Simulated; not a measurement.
**ZnAg: a line through an energy map**

One line of a two-coordinate grid on ZnAg (Pm-3m, No. 221; 2 atoms in the cell): equal normal strain along x and y is varied, at amplitude of mode 4 (169 cm⁻¹) = 0.000 Å.

Program: an electronic-structure code. Level of theory: DFT LDA, scalar-relativistic, plane waves, PAW. These are calculated values, not measurements.

### Step 1. The system as given

Symmetry: Pm-3m, No. 221, cubic system. The conventional cell has a = 3.076 Å, b = 3.076 Å, c = 3.076 Å, α = 90.00°, β = 90.00°, γ = 90.00°. Zn (site symmetry m-3m) is surrounded by 8 Ag at 2.66 Å. Ag (site symmetry m-3m) is surrounded by 8 Zn at 2.66 Å.

Coordinates:

```cif
data_structure
_symmetry_space_group_name_H-M 'P 1'
_symmetry_Int_Tables_number 1
_cell_length_a 3.0761
_cell_length_b 3.0761
_cell_length_c 3.0761
_cell_angle_alpha 90.000
_cell_angle_beta 90.000
_cell_angle_gamma 90.000
_cell_volume 29.11
loop_
_atom_site_label
_atom_site_type_symbol
_atom_site_fract_x
_atom_site_fract_y
_atom_site_fract_z
_atom_site_occupancy
Zn1 Zn 0.50000 0.50000 0.50000 1
Ag1 Ag 0.00000 0.00000 0.00000 1
```

This cell was relaxed beforehand with the same method: volume 14.55 Å³/atom, gap on the mesh none (metal).

### Step 2. The scan

The energy is mapped over a normal mode and a strain (zone-centre modes of the cell shown) (x along [1 0 0], y along [0 1 0], z along [0 0 1] of the conventional cell).

The axes are (1) amplitude of mode 4 (169 cm⁻¹), largest displacement in the unstrained cell: 7 values from −0.165 Å; (2) equal normal strain along x and y: 7 values from −4.00 %.

Nothing else is relaxed (the pattern is fixed in fractional coordinates). Energies count from the relaxed high-symmetry cell. Points are written as (first, second).

The modes come from a phonon run on the reference cell, made beforehand.

The patterns, per unit of each coordinate (Å):

| atom | x1 | y1 | z1 |
| --- | --- | --- | --- |
| Zn1 | 1.000 | 0.000 | 0.000 |
| Ag2 | -0.606 | 0.000 | 0.000 |

### Step 3. Point (0.000 Å, −4.00 %)

The input, input.yaml:

```yaml
crystal:
  lattice:
    - [2.9530577559, 0.0, 0.0]
    - [0.0, 2.9530577559, 0.0]
    - [0.0, 0.0, 3.0761018291]
  atoms:
    - { symbol: Zn, position: [0.5, 0.5, 0.5] }
    - { symbol: Ag, position: [0.0, 0.0, 0.0] }
basis:
  ecutwfc: 520.0
kpoints:
  mp_grid: { grid: [14, 14, 14] }
hamiltonian:
  xc: lda
scf:
  occupations: { method: gaussian, width: 0.15 }
output:
  forces: true
  stress: true
  eigenvalues: true
```

On the command line:

```
$ dft run input.yaml --threads 1 --pin off --max-ram 2048MiB --backend cpu --events-out ev --progress --plain --runs-dir out
```

What it wrote, cut to the lines that bear on the results:

```text
Warning: RAYON_NUM_THREADS=1 ignored (pool sized by the plan → 1); use --threads N
[...]
Pseudopotentials: kind: paw
Pseudopotential: Zn, paw, valence charge 12, recommended cutoff 420 eV (normal), Zn.paw
Pseudopotential: Ag, paw, valence charge 19, recommended cutoff 420 eV (normal), Ag.paw
Functional definition: SPW92
[...]
Crystal: 2 atoms, lattice volume = 26.825 Å³
Basis set: ecut = 520 eV, 739 PW (Γ)
Bands: 20, of which v1, the nominal top of the filled ones, is band 16 counted from 1 (15 counted from 0)
Symmetry: 16 space group operations
Space group: P4/mmm (ITA 123), of the structure as read, at distance tolerance 3.0e-5 Å
k-points: 288 of 2744
[...]
SCF iter   1: F=—  HF=-10704.471042 eV  |F-HF|=—  |Δ(HF+E_count)|=         —  Δρ=1.14e-2  dr2=2.86e-2  ethr=1.77e-3  ⟨swp⟩=5.0  Hψ=24375  notcnv=0
[...]
SCF iter   7: F=-10704.462947 eV  HF=-10704.462947 eV  |F-HF|=7.29e-10  |Δ(HF+E_count)|=   5.66e-8  Δρ=6.15e-6  dr2=3.04e-9  ethr=3.23e-10  ⟨swp⟩=6.7  Hψ=25405  notcnv=0
[...]
SCF converged after 7 iterations
Free energy (F): -10704.462947 eV
[...]
E sigma→0 (E₀):  -10704.460562 eV
Entropy (-TS):   -0.004771 eV (-2.385 meV/atom)
Fermi energy:    18.083332 eV
[...]
--- Forces (eV/Å), atoms counted from 1 ---
  atom   1  Zn     0.00000000     0.00000000     0.00000000
  atom   2  Ag     0.00000000     0.00000000     0.00000000
[...]
--- Stress (GPa, compression-positive) ---
       13.706156       0.000000       0.000000
        0.000000      13.706156       0.000000
        0.000000       0.000000      13.094122
  P = ⅓ Tr σ = 13.5021 GPa (135.021 kbar)
--- Band table (eV; the first three rows and the last of 288) ---
  k-point 0: bands = ["-74.9275", "-38.4580", "-38.4369", "-38.4369", "7.1934", "9.2867", "9.3050", "10.2093", "10.2093", "10.3010", "11.9632", "12.1251", "13.4357", "13.4357", "13.4878", "22.7710", "24.1033", "24.1033", "29.4323", "30.6002"]
[...]
```

Run time: 11 s. Hardware: 1 thread of Arm Neoverse V1, shared host; peak memory 0.43 GiB.

Energy on the map's scale: 90 meV.

### Step 4. The run at (0.000 Å, −2.67 %)

Changes to input.yaml since step 3:

```diff
@@ -2,4 +2,4 @@
   lattice:
-    - [2.9530577559, 0.0, 0.0]
-    - [0.0, 2.9530577559, 0.0]
+    - [2.9939699103, 0.0, 0.0]
+    - [0.0, 2.9939699103, 0.0]
     - [0.0, 0.0, 3.0761018291]
```

On the command line:

```
$ dft run input.yaml --threads 1 --pin off --max-ram 2048MiB --backend cpu --events-out ev --progress --plain --runs-dir out
```

What it wrote, cut to the lines that bear on the results:

```text
Warning: RAYON_NUM_THREADS=1 ignored (pool sized by the plan → 1); use --threads N
[...]
[... 4 set-up lines as earlier in the session ...]
[...]
Crystal: 2 atoms, lattice volume = 27.574 Å³
Basis set: ecut = 520 eV, 739 PW (Γ)
Bands: 20, of which v1, the nominal top of the filled ones, is band 16 counted from 1 (15 counted from 0)
[... 2 set-up lines as earlier in the session ...]
k-points: 288 of 2744
[...]
SCF iter   1: F=—  HF=-10704.522597 eV  |F-HF|=—  |Δ(HF+E_count)|=         —  Δρ=1.14e-2  dr2=2.92e-2  ethr=1.77e-3  ⟨swp⟩=5.0  Hψ=24419  notcnv=0
[...]
SCF iter   7: F=-10704.514449 eV  HF=-10704.514449 eV  |F-HF|=1.34e-9  |Δ(HF+E_count)|=   4.85e-8  Δρ=7.03e-6  dr2=4.22e-9  ethr=3.23e-10  ⟨swp⟩=6.7  Hψ=26077  notcnv=0
[...]
SCF converged after 7 iterations
Free energy (F): -10704.514449 eV
[...]
E sigma→0 (E₀):  -10704.512227 eV
Entropy (-TS):   -0.004444 eV (-2.222 meV/atom)
Fermi energy:    17.450699 eV
[...]
--- Forces (eV/Å), atoms counted from 1 ---
  atom   1  Zn     0.00000000    -0.00000000    -0.00000000
  atom   2  Ag    -0.00000000     0.00000000     0.00000000
[...]
--- Stress (GPa, compression-positive) ---
        8.476498      -0.000000      -0.000000
       -0.000000       8.476498      -0.000000
       -0.000000      -0.000000       7.979402
  P = ⅓ Tr σ = 8.3108 GPa (83.108 kbar)
--- Band table (eV; the first three rows and the last of 288) ---
  k-point 0: bands = ["-75.4619", "-38.9883", "-38.9746", "-38.9746", "6.8083", "8.8220", "8.8323", "9.6752", "9.6752", "9.7327", "11.4634", "11.5664", "12.8614", "12.8614", "12.8968", "22.3776", "23.2487", "23.2487", "28.8215", "29.6573"]
[...]
```

It took 11 s on 1 thread of Arm Neoverse V1, shared host; peak memory 0.44 GiB.

That is 38 meV from the zero.

### Step 5. Point (0.000 Å, −1.33 %)

Changes to input.yaml since step 4:

```diff
@@ -2,4 +2,4 @@
   lattice:
-    - [2.9939699103, 0.0, 0.0]
-    - [0.0, 2.9939699103, 0.0]
+    - [3.0351896748, 0.0, 0.0]
+    - [0.0, 3.0351896748, 0.0]
     - [0.0, 0.0, 3.0761018291]
```

On the command line:

```
$ dft run input.yaml --threads 1 --pin off --max-ram 2048MiB --backend cpu --events-out ev --progress --plain --runs-dir out
```

What it wrote, cut to the lines that bear on the results:

```text
Warning: RAYON_NUM_THREADS=1 ignored (pool sized by the plan → 1); use --threads N
[...]
[... 4 set-up lines as earlier in the session ...]
[...]
Crystal: 2 atoms, lattice volume = 28.338 Å³
Basis set: ecut = 520 eV, 747 PW (Γ)
Bands: 20, of which v1, the nominal top of the filled ones, is band 16 counted from 1 (15 counted from 0)
[... 2 set-up lines as earlier in the session ...]
k-points: 288 of 2744
[...]
SCF iter   1: F=—  HF=-10704.551906 eV  |F-HF|=—  |Δ(HF+E_count)|=         —  Δρ=1.13e-2  dr2=2.97e-2  ethr=1.77e-3  ⟨swp⟩=5.0  Hψ=24400  notcnv=0
[...]
SCF iter   7: F=-10704.543738 eV  HF=-10704.543738 eV  |F-HF|=4.14e-9  |Δ(HF+E_count)|=   5.60e-9  Δρ=9.02e-6  dr2=7.88e-9  ethr=3.23e-10  ⟨swp⟩=6.7  Hψ=26975  notcnv=0
[...]
SCF converged after 7 iterations
Free energy (F): -10704.543738 eV
[...]
E sigma→0 (E₀):  -10704.541739 eV
Entropy (-TS):   -0.003999 eV (-1.999 meV/atom)
Fermi energy:    16.840452 eV
[...]
--- Forces (eV/Å), atoms counted from 1 ---
  atom   1  Zn     0.00000000    -0.00000000    -0.00000000
  atom   2  Ag    -0.00000000     0.00000000     0.00000000
[...]
--- Stress (GPa, compression-positive) ---
        3.922890      -0.000000      -0.000000
       -0.000000       3.922890      -0.000000
       -0.000000      -0.000000       3.596299
  P = ⅓ Tr σ = 3.8140 GPa (38.140 kbar)
--- Band table (eV; the first three rows and the last of 288) ---
  k-point 0: bands = ["-75.9776", "-39.5000", "-39.4933", "-39.4933", "6.4377", "8.3662", "8.3704", "9.1559", "9.1559", "9.1828", "10.9789", "11.0277", "12.3092", "12.3092", "12.3271", "21.9996", "22.4245", "22.4245", "28.1870", "28.6864"]
[...]
```

Wall time 11 s (1 thread of Arm Neoverse V1, shared host); peak memory 0.44 GiB.

On the map this point reads 9 meV.

### Step 6. The run at (0.000 Å, 1.33 %)

Changes to input.yaml since step 5:

```diff
@@ -2,4 +2,4 @@
   lattice:
-    - [3.0351896748, 0.0, 0.0]
-    - [0.0, 3.0351896748, 0.0]
+    - [3.1170139834, 0.0, 0.0]
+    - [0.0, 3.1170139834, 0.0]
     - [0.0, 0.0, 3.0761018291]
```

On the command line:

```
$ dft run input.yaml --threads 1 --pin off --max-ram 2048MiB --backend cpu --events-out ev --progress --plain --runs-dir out
```

What it wrote, cut to the lines that bear on the results:

```text
[...]
SCF converged after 7 iterations
Free energy (F): -10704.544416 eV
[...]
E sigma→0 (E₀):  -10704.542147 eV
Entropy (-TS):   -0.004538 eV (-2.269 meV/atom)
Fermi energy:    15.695495 eV
[...]
--- Forces (eV/Å), atoms counted from 1 ---
  atom   1  Zn    -0.00000000     0.00000000     0.00000000
  atom   2  Ag     0.00000000    -0.00000000     0.00000000
[...]
--- Stress (GPa, compression-positive) ---
       -3.375979       0.000000       0.000000
        0.000000      -3.375979       0.000000
        0.000000       0.000000      -3.010866
  P = ⅓ Tr σ = -3.2543 GPa (-32.543 kbar)
--- Band table (eV; the first three rows and the last of 288) ---
  k-point 0: bands = ["-76.9401", "-40.4610", "-40.4610", "-40.4551", "5.7499", "7.4941", "7.4962", "8.1542", "8.1777", "8.1777", "10.0256", "10.0704", "11.2667", "11.2849", "11.2849", "20.8912", "20.8912", "21.2991", "26.3722", "27.0410"]
[...]
```

Wall time 12 s (1 thread of Arm Neoverse V1, shared host); peak memory 0.45 GiB.

On the map this point reads 8 meV.

### Step 7. Variant: mp_grid.grid [21, 21, 21], n_extra_bands 2, spin_polarized true

Changes to input.yaml since step 6:

```diff
@@ -11,3 +11,3 @@
 kpoints:
-  mp_grid: { grid: [14, 14, 14] }
+  mp_grid: { grid: [21, 21, 21] }
 hamiltonian:
@@ -16,5 +16,8 @@
   occupations: { method: gaussian, width: 0.15 }
+  n_extra_bands: 2
 output:
   forces: true
+  eigenvalues: true
   stress: true
-  eigenvalues: true
+magnetization:
+  spin_polarized: true
```

On the command line:

```
$ dft run input.yaml --threads 1 --pin off --max-ram 2048MiB --backend cpu --events-out ev --progress --plain --runs-dir out
```

What it wrote, cut to the lines that bear on the results:

```text
Warning: RAYON_NUM_THREADS=1 ignored (pool sized by the plan → 1); use --threads N
scf.n_extra_bands = 2 over 16 filled bands (N_el = 31.0): the run solves 18 bands
[...]
[... 4 set-up lines as earlier in the session ...]
[...]
Crystal: 2 atoms, lattice volume = 29.887 Å³
Basis set: ecut = 520 eV, 791 PW (Γ)
Bands: 18, of which v1, the nominal top of the filled ones, is band 16 counted from 1 (15 counted from 0)
[... 1 set-up line as earlier in the session ...]
Space group: P4/mmm (ITA 123), of the structure as read, at distance tolerance 3.1e-5 Å
k-points: 726 of 9261
[...]
Magnetization: 0.0000 μB (15.5000 up, 15.5000 down)
Absolute magnetization: 0.0000 μB (∫|ρ↑−ρ↓|)
Spin contamination: 0.0000 ħ² per cell (⟨S²⟩ above its minimum at these occupations)
Per-site moments (μB) at R_I (Å): [(0.0, 1.1086576340184224), (0.0, 1.1086576340184224)]
Free energy (F): -10704.542997 eV
[...]
E sigma→0 (E₀):  -10704.540027 eV
Entropy (-TS):   -0.005939 eV (-2.970 meV/atom)
Fermi energy:    15.686579 eV
[...]
--- Forces (eV/Å), atoms counted from 1 ---
  atom   1  Zn     0.00000000     0.00000000     0.00000000
  atom   2  Ag     0.00000000     0.00000000     0.00000000
[...]
--- Stress (GPa, compression-positive) ---
       -3.228402       0.000000       0.000000
        0.000000      -3.228402       0.000000
        0.000000       0.000000      -3.014227
  P = ⅓ Tr σ = -3.1570 GPa (-31.570 kbar)
--- Band table (eV; the first three rows and the last of 1452) ---
  k-point 0 ↑: bands = ["-76.9386", "-40.4595", "-40.4595", "-40.4542", "5.7501", "7.4962", "7.4980", "8.1569", "8.1803", "8.1803", "10.0263", "10.0716", "11.2681", "11.2860", "11.2860", "20.8915", "20.8915", "21.2993"]
[...]
```

Run time: 42 s. Hardware: 1 thread of Arm Neoverse V1, shared host; peak memory 0.94 GiB.

| run | ending | energy change | pressure (GPa) | gap (eV) | force (eV/Å) | cycles | time |
| --- | --- | --- | --- | --- | --- | --- | --- |
| step 6 | converged | 0 | -3.3 | 0.00 | 0.00 | 7 | 12 s |
| variant | converged | +0.7 meV/atom | -3.2 | 0.00 | 0.00 | 11 | 42 s |

Changing the k-point mesh, band count and spin polarisation moves the energy by +0.7 meV/atom. Cost: 11 SCF cycles against 7, 42 s against 12 s.

### Step 8. Point (0.000 Å, 2.67 %)

Changes to input.yaml since step 6:

```diff
@@ -2,4 +2,4 @@
   lattice:
-    - [3.1170139834, 0.0, 0.0]
-    - [0.0, 3.1170139834, 0.0]
+    - [3.1582337479, 0.0, 0.0]
+    - [0.0, 3.1582337479, 0.0]
     - [0.0, 0.0, 3.0761018291]
```

On the command line:

```
$ dft run input.yaml --threads 1 --pin off --max-ram 2048MiB --backend cpu --events-out ev --progress --plain --runs-dir out
```

What it wrote, cut to the lines that bear on the results:

```text
[...]
SCF converged after 7 iterations
Free energy (F): -10704.520444 eV
[...]
E sigma→0 (E₀):  -10704.517798 eV
Entropy (-TS):   -0.005293 eV (-2.646 meV/atom)
Fermi energy:    15.151681 eV
[...]
--- Forces (eV/Å), atoms counted from 1 ---
  atom   1  Zn     0.00000000     0.00000000     0.00000000
  atom   2  Ag    -0.00000000    -0.00000000     0.00000000
[...]
--- Stress (GPa, compression-positive) ---
       -6.182285       0.000000       0.000000
        0.000000      -6.182285       0.000000
        0.000000       0.000000      -5.693401
  P = ⅓ Tr σ = -6.0193 GPa (-60.193 kbar)
--- Band table (eV; the first three rows and the last of 288) ---
  k-point 0: bands = ["-77.3957", "-40.9187", "-40.9187", "-40.9083", "5.4257", "7.0725", "7.0744", "7.6662", "7.7100", "7.7100", "9.5522", "9.6389", "10.7661", "10.8024", "10.8024", "20.1672", "20.1672", "20.9693", "25.3697", "26.2331"]
[...]
```

It took 11 s on 1 thread of Arm Neoverse V1, shared host; peak memory 0.45 GiB.

That is 32 meV from the zero.

### Step 9. The run at (0.000 Å, 4.00 %)

Changes to input.yaml since step 8:

```diff
@@ -2,4 +2,4 @@
   lattice:
-    - [3.1582337479, 0.0, 0.0]
-    - [0.0, 3.1582337479, 0.0]
+    - [3.1991459023, 0.0, 0.0]
+    - [0.0, 3.1991459023, 0.0]
     - [0.0, 0.0, 3.0761018291]
```

On the command line:

```
$ dft run input.yaml --threads 1 --pin off --max-ram 2048MiB --backend cpu --events-out ev --progress --plain --runs-dir out
```

What it wrote, cut to the lines that bear on the results:

```text
Warning: RAYON_NUM_THREADS=1 ignored (pool sized by the plan → 1); use --threads N
[...]
[... 4 set-up lines as earlier in the session ...]
[...]
Crystal: 2 atoms, lattice volume = 31.482 Å³
Basis set: ecut = 520 eV, 855 PW (Γ)
Bands: 20, of which v1, the nominal top of the filled ones, is band 16 counted from 1 (15 counted from 0)
[... 1 set-up line as earlier in the session ...]
Space group: P4/mmm (ITA 123), of the structure as read, at distance tolerance 3.2e-5 Å
k-points: 288 of 2744
[...]
SCF iter   1: F=—  HF=-10704.491407 eV  |F-HF|=—  |Δ(HF+E_count)|=         —  Δρ=1.10e-2  dr2=3.04e-2  ethr=1.77e-3  ⟨swp⟩=5.0  Hψ=24619  notcnv=0
[...]
SCF iter   7: F=-10704.483570 eV  HF=-10704.483570 eV  |F-HF|=2.96e-8  |Δ(HF+E_count)|=   2.70e-7  Δρ=1.35e-5  dr2=2.95e-8  ethr=3.23e-10  ⟨swp⟩=4.8  Hψ=27376  notcnv=0
[...]
SCF converged after 7 iterations
Free energy (F): -10704.483570 eV
[...]
E sigma→0 (E₀):  -10704.480828 eV
Entropy (-TS):   -0.005485 eV (-2.742 meV/atom)
Fermi energy:    14.628926 eV
[...]
--- Forces (eV/Å), atoms counted from 1 ---
  atom   1  Zn     0.00000000    -0.00000000     0.00000000
  atom   2  Ag    -0.00000000     0.00000000     0.00000000
[...]
--- Stress (GPa, compression-positive) ---
       -8.520331       0.000000       0.000000
        0.000000      -8.520331       0.000000
        0.000000       0.000000      -7.935086
  P = ⅓ Tr σ = -8.3252 GPa (-83.252 kbar)
--- Band table (eV; the first three rows and the last of 288) ---
  k-point 0: bands = ["-77.8295", "-41.3542", "-41.3542", "-41.3401", "5.1177", "6.6663", "6.6664", "7.2003", "7.2612", "7.2612", "9.1023", "9.2272", "10.2901", "10.3445", "10.3445", "19.4785", "19.4785", "20.6560", "24.4030", "25.4627"]
[...]
```

It took 12 s on 1 thread of Arm Neoverse V1, shared host; peak memory 0.46 GiB.

That is 69 meV from the zero.

### Step 10. The line in numbers

```
equal normal strain along x and y (%)  step  energy (meV)  slope (meV per %)  pressure (GPa)
                                −4.00     3            90                −48            13.5
                                −2.67     4            38                −30             8.3
                                −1.33     5             9                −14             3.8
                                 0.00     –             0                  0             0.0
                                 1.33     6             8                 12            −3.3
                                 2.67     8            32                 23            −6.0
                                 4.00     9            69                 32            −8.3
```

Energies count from the relaxed high-symmetry cell. Rows without a step come from runs not printed here or follow by symmetry. Slopes come from the forces and the stress, not from differences of energies.

| run | outcome |
| --- | --- |
| step 7, run with mp_grid.grid [21, 21, 21], n_extra_bands 2, spin_polarized true (against step 6) | +0.7 meV/atom |

**Reading.** Along the line the energy is lowest at 0.00 %, 0 meV from the zero. Energies and slopes round the minimum, fitted together, put the minimum at 0.000 %, with a curvature of about 10 meV per %². The highest point, at −4.00 %, lies 90 meV above the lowest. This is one cut through a surface in two coordinates; it holds the map's lowest point. With the other coordinates free, the energies away from the reference would be the same or lower.
